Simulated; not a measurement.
# ErNb2: one candidate of a structure search, part 2 of 2

Where does this trial cell of ErNb2 go when cell and atoms are let free?

DFT PBE, scalar-relativistic, plane waves, PAW; 4f electrons in the core of a trivalent norm-conserving potential. The steps go on from the part before.

## Step 4: Spin check on a coarse mesh

Input file input.yaml:

```yaml
crystal:
  lattice:
    - [0.0, 3.2765266973, 3.2765266973]
    - [3.2765266973, 0.0, 3.2765266973]
    - [3.2765266973, 3.2765266973, 0.0]
  atoms:
    - { symbol: Er, position: [0.0, 0.0, 0.0] }
    - { symbol: Nb, position: [0.25, 0.25, 0.25], spin: 1.0 }
    - { symbol: Nb, position: [0.75, 0.75, 0.75], spin: 1.0 }
basis:
  ecutwfc: 770
kpoints:
  mp_grid: { grid: [4, 4, 4] }
hamiltonian:
  xc: pbe
  pseudopotentials:
    kind: paw
    paw: { Er: "pseudopotentials/pbe/nc/lanthanide_3plus/Er.nc.paw" }
scf:
  occupations: { method: gaussian, width: 0.1 }
  lower_state_search: "off"
output:
  forces: true
  stress: true
  eigenvalues: true
  populations: true
magnetization:
  spin_polarized: true
```

Started as:

```bash
$ dft run input.yaml --threads 1 --pin off --max-ram 2560MiB --backend cpu --events-out ev --progress --plain --runs-dir out
```

The log of the run, cut to the lines that bear on the results:

```text
[...]
SCF converged after 24 iterations
Magnetization: 0.0934 μB (18.5467 up, 18.4533 down)
Absolute magnetization: 0.0938 μB (∫|ρ↑−ρ↓|, with the PAW one-centre terms)
Spin contamination: 0.0000 ħ² per cell (⟨S²⟩ above its minimum at these occupations)
Per-site moments (μB) at R_I (Å): [(0.004570230611352485, 1.1704915843663868), (0.030174844723975584, 1.170491584366387), (0.03017484472397558, 1.1704915843663868)]
Free energy (F): -10328.510760 eV
[...]
E sigma→0 (E₀):  -10328.491509 eV
Entropy (-TS):   -0.038500 eV (-12.833 meV/atom)
Fermi energy:    13.086584 eV
[...]
--- Forces (eV/Å), atoms counted from 1 ---
  atom   1  Er    -0.00000000     0.00000000    -0.00000000
  atom   2  Nb     0.00000000     0.00000000     0.00000000
  atom   3  Nb    -0.00000000    -0.00000000     0.00000000
[...]
--- Stress (GPa, compression-positive) ---
        0.209297       0.000000       0.000000
        0.000000       0.209297       0.000000
       -0.000000      -0.000000       0.209297
  P = ⅓ Tr σ = 0.2093 GPa (2.093 kbar)
--- Band table (eV; the first three rows and the last of 16) ---
  k-point 0 ↑: bands = ["-41.7244", "-41.6560", "-36.1919", "-17.8976", "-17.8976", "-17.8976", "-17.7016", "-17.7016", "-17.7016", "-10.2925", "-10.2925", "-10.2925", "7.9072", "10.5259", "10.5259", "12.2391", "12.2391", "12.2391", "13.6909", "13.6909", "13.6909", "16.4072", "16.4072", "16.4072"]
[...]
--- Löwdin populations: 3 sites ---
  site symbol       q [e]    m [muB]
     0     Er     11.3785     0.0023
     1     Nb     12.7833     0.0451
     2     Nb     12.7833     0.0451
  spilling = 0.001486 (of n_electrons = 37.000000)
```

Run time: 26 s. Hardware: 1 thread of Intel Xeon at 2.50GHz (Skylake/Cascade Lake), shared host; peak memory 0.45 GiB.

By site:

```tsv
atom	Löwdin electrons
Er1	11.38
Nb2	12.78
Nb3	12.78
```

The same cell is solved with trial moments on Nb. The largest site moment that stays is 0.03 μB and the cell's total 0.09 μB. The workflow keeps spin only above 0.25 μB on a site, so the next run goes without spin.

## Step 5: Relaxation on the finer mesh

The end of the coarse run is made exact in the group found at a tolerance of 0.06 Å and reduced to its primitive cell.

Input file input.yaml:

```yaml
crystal:
  lattice:
    - [0.0, 3.2765266973, 3.2765266973]
    - [3.2765266973, 0.0, 3.2765266973]
    - [3.2765266973, 3.2765266973, 0.0]
  atoms:
    - { symbol: Er, position: [0.0, 0.0, 0.0] }
    - { symbol: Nb, position: [0.25, 0.25, 0.25] }
    - { symbol: Nb, position: [0.75, 0.75, 0.75] }
basis:
  ecutwfc: 770
kpoints:
  mp_grid: { grid: [12, 12, 12] }
hamiltonian:
  xc: pbe
  pseudopotentials:
    kind: paw
    paw: { Er: "pseudopotentials/pbe/nc/lanthanide_3plus/Er.nc.paw" }
scf:
  occupations: { method: gaussian, width: 0.1 }
output:
  forces: true
  stress: true
  eigenvalues: true
relax:
  adjacent_minimum: "off"
  f_tol: 0.01
  max_steps: 80
  cell: { stress_tol: 0.05 }
```

Started as:

```bash
$ dft run input.yaml --threads 1 --pin off --max-ram 2560MiB --backend cpu --events-out ev --progress --plain --runs-dir out
```

The log of the run:

```text
Warning: RAYON_NUM_THREADS=1 ignored (pool sized by the plan → 1); use --threads N
Er: read from a norm-conserving record beside PAW files; such a site has no one-centre terms, and under a hybrid no exact exchange with its core (scaled_semilocal), whatever hamiltonian.pseudopotentials.frozen_core_exchange says
[... 9 set-up lines as earlier in the session ...]
Crystal: 3 atoms, lattice volume = 70.351 Å³
Basis set: ecut = 770 eV, 3479 PW (Γ), exchange–correlation on 90×90×90 points (8 copies of the dense FFT grid, shifted against one another)
Bands: 23, of which v1, the nominal top of the filled ones, is band 19 counted from 1 (18 counted from 0)
[... 1 set-up line as earlier in the session ...]
Space group: Fm-3m (ITA 225), of the structure as read, at distance tolerance 4.1e-5 Å
k-points: 72 of 1728
[... 7 set-up lines as earlier in the session ...]
SCF iter   1: F=—  HF=-10331.728361 eV  |F-HF|=—  |Δ(HF+E_count)|=         —  Δρ=9.92e-2  dr2=1.49e1  ethr=3.10e-3  ⟨swp⟩=4.5  Hψ=6934  notcnv=0
preconditioner: auto → Kerker (q_TF=auto, 2.451 Å⁻¹)  [metal: Δε(μ)=0.019 eV  Ē_g=2.907 eV  σ=0.100 eV  W_gap=0.11  n_scr=14 (ndim 8)  ℏωp=16.0 eV  f_vac=0.000  D(μ)=3.15/eV (n_scr^D=26)]
SCF iter   2: F=—  HF=-10328.851132 eV  |F-HF|=—  |Δ(HF+E_count)|=    2.88e0  Δρ=3.55e-2  dr2=1.58e0  ethr=3.10e-3  ⟨swp⟩=3.0  Hψ=4002  notcnv=0  defer=1
SCF iter   3: F=—  HF=-10328.519016 eV  |F-HF|=—  |Δ(HF+E_count)|=   3.32e-1  Δρ=8.99e-3  dr2=4.30e-2  ethr=3.10e-3  ⟨swp⟩=3.1  Hψ=2737  notcnv=0
SCF iter   4: F=—  HF=-10328.521783 eV  |F-HF|=—  |Δ(HF+E_count)|=   2.77e-3  Δρ=1.52e-3  dr2=1.88e-3  ethr=1.16e-4  ⟨swp⟩=2.1  Hψ=2423  notcnv=0  defer=2
SCF iter   5: F=—  HF=-10328.521866 eV  |F-HF|=—  |Δ(HF+E_count)|=   8.27e-5  Δρ=5.92e-4  dr2=2.52e-4  ethr=5.07e-6  ⟨swp⟩=2.1  Hψ=2213  notcnv=0  defer=2
SCF iter   6: F=—  HF=-10328.521909 eV  |F-HF|=—  |Δ(HF+E_count)|=   4.32e-5  Δρ=1.14e-4  dr2=1.95e-5  ethr=6.82e-7  ⟨swp⟩=2.2  Hψ=2514  notcnv=0  defer=2
SCF iter   7: F=—  HF=-10328.521991 eV  |F-HF|=—  |Δ(HF+E_count)|=   8.21e-5  Δρ=4.10e-5  dr2=2.49e-6  ethr=5.28e-8  ⟨swp⟩=2.0  Hψ=2085  notcnv=0  defer=2
SCF iter   8: F=—  HF=-10328.521991 eV  |F-HF|=—  |Δ(HF+E_count)|=   5.11e-8  Δρ=1.12e-5  dr2=1.60e-7  ethr=6.72e-9  ⟨swp⟩=2.0  Hψ=2123  notcnv=0  defer=2
SCF iter   9: F=-10328.521991 eV  HF=-10328.521991 eV  |F-HF|=1.24e-9  |Δ(HF+E_count)|=   9.34e-9  Δρ=1.67e-6  dr2=2.54e-9  ethr=2.70e-10  ⟨swp⟩=5.7  Hψ=6334  notcnv=0
SCF 1 converged in 9 iterations: F = -10328.521991 eV  dr2 = 2.54e-9
relax step   1: F+E_penalty+E_count = -10328.52199100 eV  Δ(F+E_penalty+E_count) = +0.000e0 eV  max|allowed force component| = 1.388e-17 eV/Å  Δτ_max = 0.0000 Å  P = +0.124 GPa  Ω = 70.351 Å³  (9 SCF iters, dr2 threshold 1.00e-7 eV, accepted)
Crystal: 3 atoms, lattice volume = 70.564 Å³
[... 2 set-up lines as earlier in the session ...]
iter 1 solved again at ethr=3.40e-7 eV; its pass at ethr=3.10e-3 eV (dr2=1.26e-4 eV) is discarded
SCF iter   1: F=—  HF=-10328.521925 eV  |F-HF|=—  |Δ(HF+E_count)|=         —  Δρ=2.67e-4  dr2=1.12e-4  ethr=3.40e-7  ⟨swp⟩=2.0  Hψ=9212  notcnv=0
preconditioner: auto → Kerker (q_TF=auto, 2.450 Å⁻¹)  [metal: Δε(μ)=0.025 eV  Ē_g=2.495 eV  σ=0.100 eV  W_gap=0.14  n_scr=14 (ndim 8)  ℏωp=15.9 eV  f_vac=0.000  D(μ)=4.13/eV (n_scr^D=50)]
SCF iter   2: F=—  HF=-10328.521907 eV  |F-HF|=—  |Δ(HF+E_count)|=   1.76e-5  Δρ=1.29e-4  dr2=2.50e-5  ethr=3.02e-7  ⟨swp⟩=2.0  Hψ=2004  notcnv=0
SCF iter   3: F=—  HF=-10328.522000 eV  |F-HF|=—  |Δ(HF+E_count)|=   9.35e-5  Δρ=3.11e-5  dr2=1.45e-6  ethr=6.75e-8  ⟨swp⟩=2.0  Hψ=2118  notcnv=0
SCF iter   4: F=—  HF=-10328.522000 eV  |F-HF|=—  |Δ(HF+E_count)|=   3.56e-7  Δρ=9.06e-6  dr2=1.22e-7  ethr=3.91e-9  ⟨swp⟩=2.0  Hψ=2127  notcnv=0
iter 5 did not close the SCF: its close was put off for the readings that it lacked (scf_convergence_deferred on its scf_iter line)
SCF iter   5: F=-10328.522000 eV  HF=-10328.522000 eV  |F-HF|=6.57e-10  |Δ(HF+E_count)|=   7.86e-9  Δρ=2.85e-6  dr2=9.59e-9  ethr=3.31e-10  ⟨swp⟩=2.0  Hψ=2122  notcnv=0
SCF iter   6: F=-10328.522000 eV  HF=-10328.522000 eV  |F-HF|=2.38e-10  |Δ(HF+E_count)|=   1.91e-9  Δρ=6.02e-7  dr2=1.99e-10  ethr=2.59e-11  ⟨swp⟩=2.2  Hψ=5415  notcnv=0
SCF 2 converged in 6 iterations: F = -10328.522000 eV  dr2 = 1.99e-10
relax step   2: F+E_penalty+E_count = -10328.52200001 eV  Δ(F+E_penalty+E_count) = -9.010e-6 eV  max|allowed force component| = 8.404e-17 eV/Å  Δτ_max = 0.0000 Å  P = -0.102 GPa  Ω = 70.564 Å³  energy of the carried Pulay correction = -5.466e-6 eV  (6 SCF iters, dr2 threshold 3.84e-8 eV, accepted)
Crystal: 3 atoms, lattice volume = 70.468 Å³
iter 1 solved again at ethr=6.96e-8 eV; its pass at ethr=3.10e-3 eV (dr2=2.57e-5 eV) is discarded
SCF iter   1: F=—  HF=-10328.522039 eV  |F-HF|=—  |Δ(HF+E_count)|=         —  Δρ=1.21e-4  dr2=2.28e-5  ethr=6.96e-8  ⟨swp⟩=2.0  Hψ=9242  notcnv=0
preconditioner: auto → Kerker (q_TF=auto, 2.451 Å⁻¹)  [metal: Δε(μ)=0.025 eV  Ē_g=2.499 eV  σ=0.100 eV  W_gap=0.14  n_scr=14 (ndim 8)  ℏωp=15.9 eV  f_vac=0.000  D(μ)=4.10/eV (n_scr^D=50)]
SCF iter   2: F=—  HF=-10328.522034 eV  |F-HF|=—  |Δ(HF+E_count)|=   4.21e-6  Δρ=5.84e-5  dr2=5.10e-6  ethr=6.17e-8  ⟨swp⟩=2.0  Hψ=2008  notcnv=0
SCF iter   3: F=—  HF=-10328.522033 eV  |F-HF|=—  |Δ(HF+E_count)|=   1.16e-6  Δρ=1.41e-5  dr2=2.93e-7  ethr=1.38e-8  ⟨swp⟩=2.0  Hψ=2121  notcnv=0
iter 4 did not close the SCF: its close was put off for the readings that it lacked (scf_convergence_deferred on its scf_iter line)
SCF iter   4: F=-10328.522033 eV  HF=-10328.522033 eV  |F-HF|=4.27e-9  |Δ(HF+E_count)|=   7.22e-8  Δρ=4.06e-6  dr2=2.44e-8  ethr=7.92e-10  ⟨swp⟩=2.0  Hψ=2128  notcnv=0
iter 5 did not close the SCF: its close was put off for the readings that it lacked (scf_convergence_deferred on its scf_iter line)
SCF iter   5: F=-10328.522033 eV  HF=-10328.522033 eV  |F-HF|=1.40e-10  |Δ(HF+E_count)|=   1.53e-9  Δρ=1.28e-6  dr2=1.96e-9  ethr=6.60e-11  ⟨swp⟩=2.0  Hψ=2122  notcnv=0
SCF iter   6: F=-10328.522033 eV  HF=-10328.522033 eV  |F-HF|=5.09e-11  |Δ(HF+E_count)|=  3.86e-10  Δρ=2.73e-7  dr2=4.09e-11  ethr=5.29e-12  ⟨swp⟩=2.0  Hψ=4904  notcnv=0
SCF 3 converged in 6 iterations: F = -10328.522033 eV  dr2 = 4.09e-11
relax step   3: F+E_penalty+E_count = -10328.52203312 eV  Δ(F+E_penalty+E_count) = -3.311e-5 eV  max|allowed force component| = 9.098e-17 eV/Å  Δτ_max = 0.0000 Å  P = -0.000 GPa  Ω = 70.468 Å³  energy of the carried Pulay correction = -3.001e-6 eV  (6 SCF iters, dr2 threshold 2.58e-8 eV, accepted)
Initial wavefunctions: pseudopotential atomic-orbital guess (no wavefunctions were taken with the density)
iter 1 solved again at ethr=1.01e-7 eV; its pass at ethr=3.10e-3 eV (dr2=3.75e-5 eV) is discarded
SCF iter   1: F=—  HF=-10328.521953 eV  |F-HF|=—  |Δ(HF+E_count)|=         —  Δρ=1.00e-6  dr2=3.52e-10  ethr=1.01e-7  ⟨swp⟩=3.6  Hψ=11947  notcnv=0
eigensolver tolerance schedule: the retry pair's looser diagonalisation over-reported the residual by 106593.50 of it (diagonalisation noise at an unbounded share of the residual, at the tolerance the schedule requests for it); recorded, not acted on — ethr = c·dr2/N_el stays at c = 1.0e-1
preconditioner: auto → Kerker (q_TF=auto, 2.451 Å⁻¹)  [metal: Δε(μ)=0.026 eV  Ē_g=2.499 eV  σ=0.100 eV  W_gap=0.14  n_scr=14 (ndim 8)  ℏωp=15.9 eV  f_vac=0.000  D(μ)=4.10/eV (n_scr^D=50)]
SCF iter   2: F=—  HF=-10328.522036 eV  |F-HF|=—  |Δ(HF+E_count)|=   8.36e-5  Δρ=4.70e-7  dr2=5.49e-11  ethr=1.00e-12  ⟨swp⟩=4.0  Hψ=5113  notcnv=0
iter 3 did not close the SCF: its close was put off for the readings that it lacked (scf_convergence_deferred on its scf_iter line)
SCF iter   3: F=-10328.522036 eV  HF=-10328.522036 eV  |F-HF|=2.00e-11  |Δ(HF+E_count)|=  2.91e-11  Δρ=2.88e-7  dr2=2.53e-11  ethr=1.00e-12  ⟨swp⟩=1.0  Hψ=1656  notcnv=0
iter 4 did not close the SCF: its close was put off for the readings that it lacked (scf_convergence_deferred on its scf_iter line)
SCF iter   4: F=-10328.522036 eV  HF=-10328.522036 eV  |F-HF|=5.46e-12  |Δ(HF+E_count)|=  2.18e-11  Δρ=4.62e-8  dr2=3.24e-12  ethr=1.00e-12  ⟨swp⟩=1.0  Hψ=1656  notcnv=0
iter 5 did not close the SCF: its close was put off for the readings that it lacked (scf_convergence_deferred on its scf_iter line)
SCF iter   5: F=-10328.522036 eV  HF=-10328.522036 eV  |F-HF|=1.82e-12  |Δ(HF+E_count)|=  5.46e-12  Δρ=1.86e-8  dr2=4.16e-13  ethr=1.00e-12  ⟨swp⟩=1.0  Hψ=1656  notcnv=0
iter 6 did not close the SCF: its close was put off for the readings that it lacked (scf_convergence_deferred on its scf_iter line)
SCF iter   6: F=-10328.522036 eV  HF=-10328.522036 eV  |F-HF|=1.82e-12  |Δ(HF+E_count)|=  1.82e-12  Δρ=5.76e-9  dr2=4.11e-14  ethr=1.00e-12  ⟨swp⟩=1.0  Hψ=1656  notcnv=0
SCF iter   7: F=-10328.522036 eV  HF=-10328.522036 eV  |F-HF|=1.82e-12  |Δ(HF+E_count)|=  3.64e-12  Δρ=2.97e-9  dr2=1.02e-14  ethr=1.00e-12  ⟨swp⟩=3.0  Hψ=5278  notcnv=0
SCF 4 converged in 7 iterations: F = -10328.522036 eV  dr2 = 1.02e-14
relax step   4: F+E_penalty+E_count = -10328.52203613 eV  Δ(F+E_penalty+E_count) = -3.012e-6 eV  max|allowed force component| = 8.172e-17 eV/Å  Δτ_max = 0.0000 Å  P = -0.000 GPa  Ω = 70.468 Å³  stress off target by 9.28e-5 GPa  SCF on the basis re-selected at this cell (its energy is not comparable with the rows above)  (7 SCF iters)
basis re-selected at this cell: Δ(F+E_penalty+E_count) = -3.012e-6 eV, ΔP = +0.000 GPa vs the last step (what re-selecting the basis moved, of the pressure what is left beyond the Pulay correction that the steps carried, after the strain that the cell walked since its last selection, with what the two solves' SCF thresholds leave and, on support functions, any second-order correction that the steps lacked; it is no measure of the basis error at this ecutwfc). This SCF's stress stands 9.28e-5 GPa from its target on what of the cell is left free (relax.cell.stress_tol is 5.00e-2 GPa) and its largest allowed force component is 8.17e-17 eV/Å (relax.f_tol is 1.00e-2 eV/Å): within both
SCF converged after 7 iterations
Free energy (F): -10328.522036 eV
Harris-Foulkes:  -10328.522036 eV  (|F-HF|=1.82e-12)
Internal energy: -10328.501516 eV  (E = F + TS)
E sigma→0 (E₀):  -10328.511776 eV
Entropy (-TS):   -0.020520 eV (-6.840 meV/atom)
Fermi energy:    12.955596 eV
--- Per-component energies (eV) ---
  E_band       = -365.121195
  E_kinetic    = 1096.539283
  E_local      = -2415.240205  (includes V_loc(G=0)·N_el)
  E_nonlocal   = 238.703770
  E_hartree    = 781.459608
  E_xc         = -663.236522
  E_vxc        = -631.794954  (∫ρ·V_xc dr)
  E_paw        = -6147.692471  (= ΣΔE_a)
  E_vpaw       = -216.248303  (= ΣTr[D̂ρ^β])
  E_aug_tail   = 0.000002  (compensation charges beyond the density's cutoff)
  E_ewald      = -3219.034981
  E_smearing   = -0.020520  (= −TS)
  E_closure    = 0.000000  (closes the sum)
  Σ components = -10328.522036   (vs F -10328.522036, Δ=0.00e0)
--- Forces (eV/Å), atoms counted from 1 ---
  atom   1  Er     0.00000000    -0.00000000    -0.00000000
  atom   2  Nb     0.00000000    -0.00000000    -0.00000000
  atom   3  Nb    -0.00000000     0.00000000     0.00000000
  max |Σ_I F_I| component: 4.63e-17 eV/Å
--- Stress (GPa, compression-positive) ---
       -0.000093       0.000000       0.000000
        0.000000      -0.000093       0.000000
        0.000000       0.000000      -0.000093
  P = ⅓ Tr σ = -0.0001 GPa (-0.001 kbar)
--- Band table (eV; the first three rows and the last of 72) ---
  k-point 0: bands = ["-41.7550", "-41.6872", "-36.1649", "-17.9261", "-17.9261", "-17.9261", "-17.7311", "-17.7311", "-17.7311", "-10.2701", "-10.2701", "-10.2701", "7.8901", "10.5108", "10.5108", "12.2184", "12.2184", "12.2184", "13.6795", "13.6795", "13.6795", "16.3792", "16.3792"]
  k-point 1: bands = ["-41.7537", "-41.6882", "-36.1655", "-17.9255", "-17.9234", "-17.9234", "-17.7348", "-17.7348", "-17.7316", "-10.2707", "-10.2683", "-10.2683", "7.9969", "10.5623", "10.5623", "12.1106", "12.2424", "12.2424", "13.6442", "13.6442", "13.7678", "15.9738", "15.9738"]
  k-point 2: bands = ["-41.7499", "-41.6914", "-36.1670", "-17.9219", "-17.9152", "-17.9152", "-17.7456", "-17.7456", "-17.7350", "-10.2720", "-10.2633", "-10.2633", "8.3073", "10.7151", "10.7151", "11.8995", "12.3021", "12.3021", "13.5541", "13.5541", "13.8804", "15.3841", "15.4474"]
  k-point 71: bands = ["-41.7184", "-41.7184", "-36.1764", "-18.0080", "-17.9532", "-17.8435", "-17.8435", "-17.6794", "-17.6734", "-10.2659", "-10.2659", "-10.2135", "10.7995", "10.7995", "10.8089", "11.3846", "12.8921", "12.9438", "12.9438", "13.5650", "13.5650", "13.8709", "14.6856"]
--- Relaxed structure (3 steps of the walk, 3 accepted, 1 SCFs on fresh bases) ---
  F+E_penalty+E_count = -10328.52203613 eV   max|allowed force component| = 8.172e-17 eV/Å   (the final SCF, on the basis selected at the relaxed cell)
  cell:  # Å, volume = 70.4682 Å³
    - [2.4521477908310023e-34, 3.2783426893325216, 3.2783426893325216]
    - [3.2783426893325216, -9.553822561679226e-36, 3.2783426893325216]
    - [3.2783426893325216, 3.2783426893325216, -6.369215041119487e-35]
  atoms:
    - { symbol: Er, position: [7.611501584161273e-35, -2.3458272856163206e-35, -4.6342525985014085e-35] }
    - { symbol: Nb, position: [0.25, 0.25, 0.25] }
    - { symbol: Nb, position: [0.7500000000000001, 0.7500000000000001, 0.7500000000000001] }
```

Wall time 2.2 min (1 thread of Intel Xeon at 2.50GHz (Skylake/Cascade Lake), shared host); peak memory 0.57 GiB.

Step by step:

```
step  energy from step 1 (eV/cell)  largest force component (eV/Å)  pressure (GPa)  volume (Å³)
   1                        0.0000                          0.0000            0.12        70.35
   2                        0.0000                          0.0000           -0.10        70.56
   3                        0.0000                          0.0000            0.00        70.47
   4                        0.0000                          0.0000            0.00        70.47
```

Step 1 is the start. Step 4 repeats the geometry before it on a plane-wave basis chosen anew for that cell, so its energy need not be comparable with the rows above.

Lengths and angles in the start's conventional setting:

|  | before | after | change |
| --- | --- | --- | --- |
| a (Å) | 6.553 | 6.557 | +0.1 % |
| b (Å) | 6.553 | 6.557 | +0.1 % |
| c (Å) | 6.553 | 6.557 | +0.1 % |
| volume (Å³/atom) | 23.45 | 23.49 | +0.2 % |
| shortest distance (Å) | 2.838 | 2.839 | +0.1 % |
| space group (0.01 Å) | Fm-3m | Fm-3m | same |

The run keeps the 48 symmetry operations of the start, so it could not have lowered the symmetry.

## Step 6: Results

What follows sums up all 2 parts. Changes of volume or cell count from the first structure of part 1.

| quantity | value |
| --- | --- |
| symmetry at the end (tolerance 0.05 Å) | space group Fm-3m (No. 225) |
| conventional cell | a = 6.557 Å, b = 6.557 Å, c = 6.557 Å, α = 90.00°, β = 90.00°, γ = 90.00° |
| volume | 23.49 Å³/atom |
| energy over the elements | +1.49 eV/atom |
| gap on the mesh | none (metal) |

**Reading.** The space group Fm-3m (No. 225) is kept, and the volume per atom grows by 53.1 % from the first guess. The formation energy is positive, so the separate elements lie lower. No finished test with a distortion of lower symmetry is shown, so the end may be a saddle point. Spin-orbit coupling is left out for Er. The lanthanide's 4f electrons sit in the core of its potential, so it is trivalent by construction and shows no f bands or moments. Other magnetic orders were not searched.

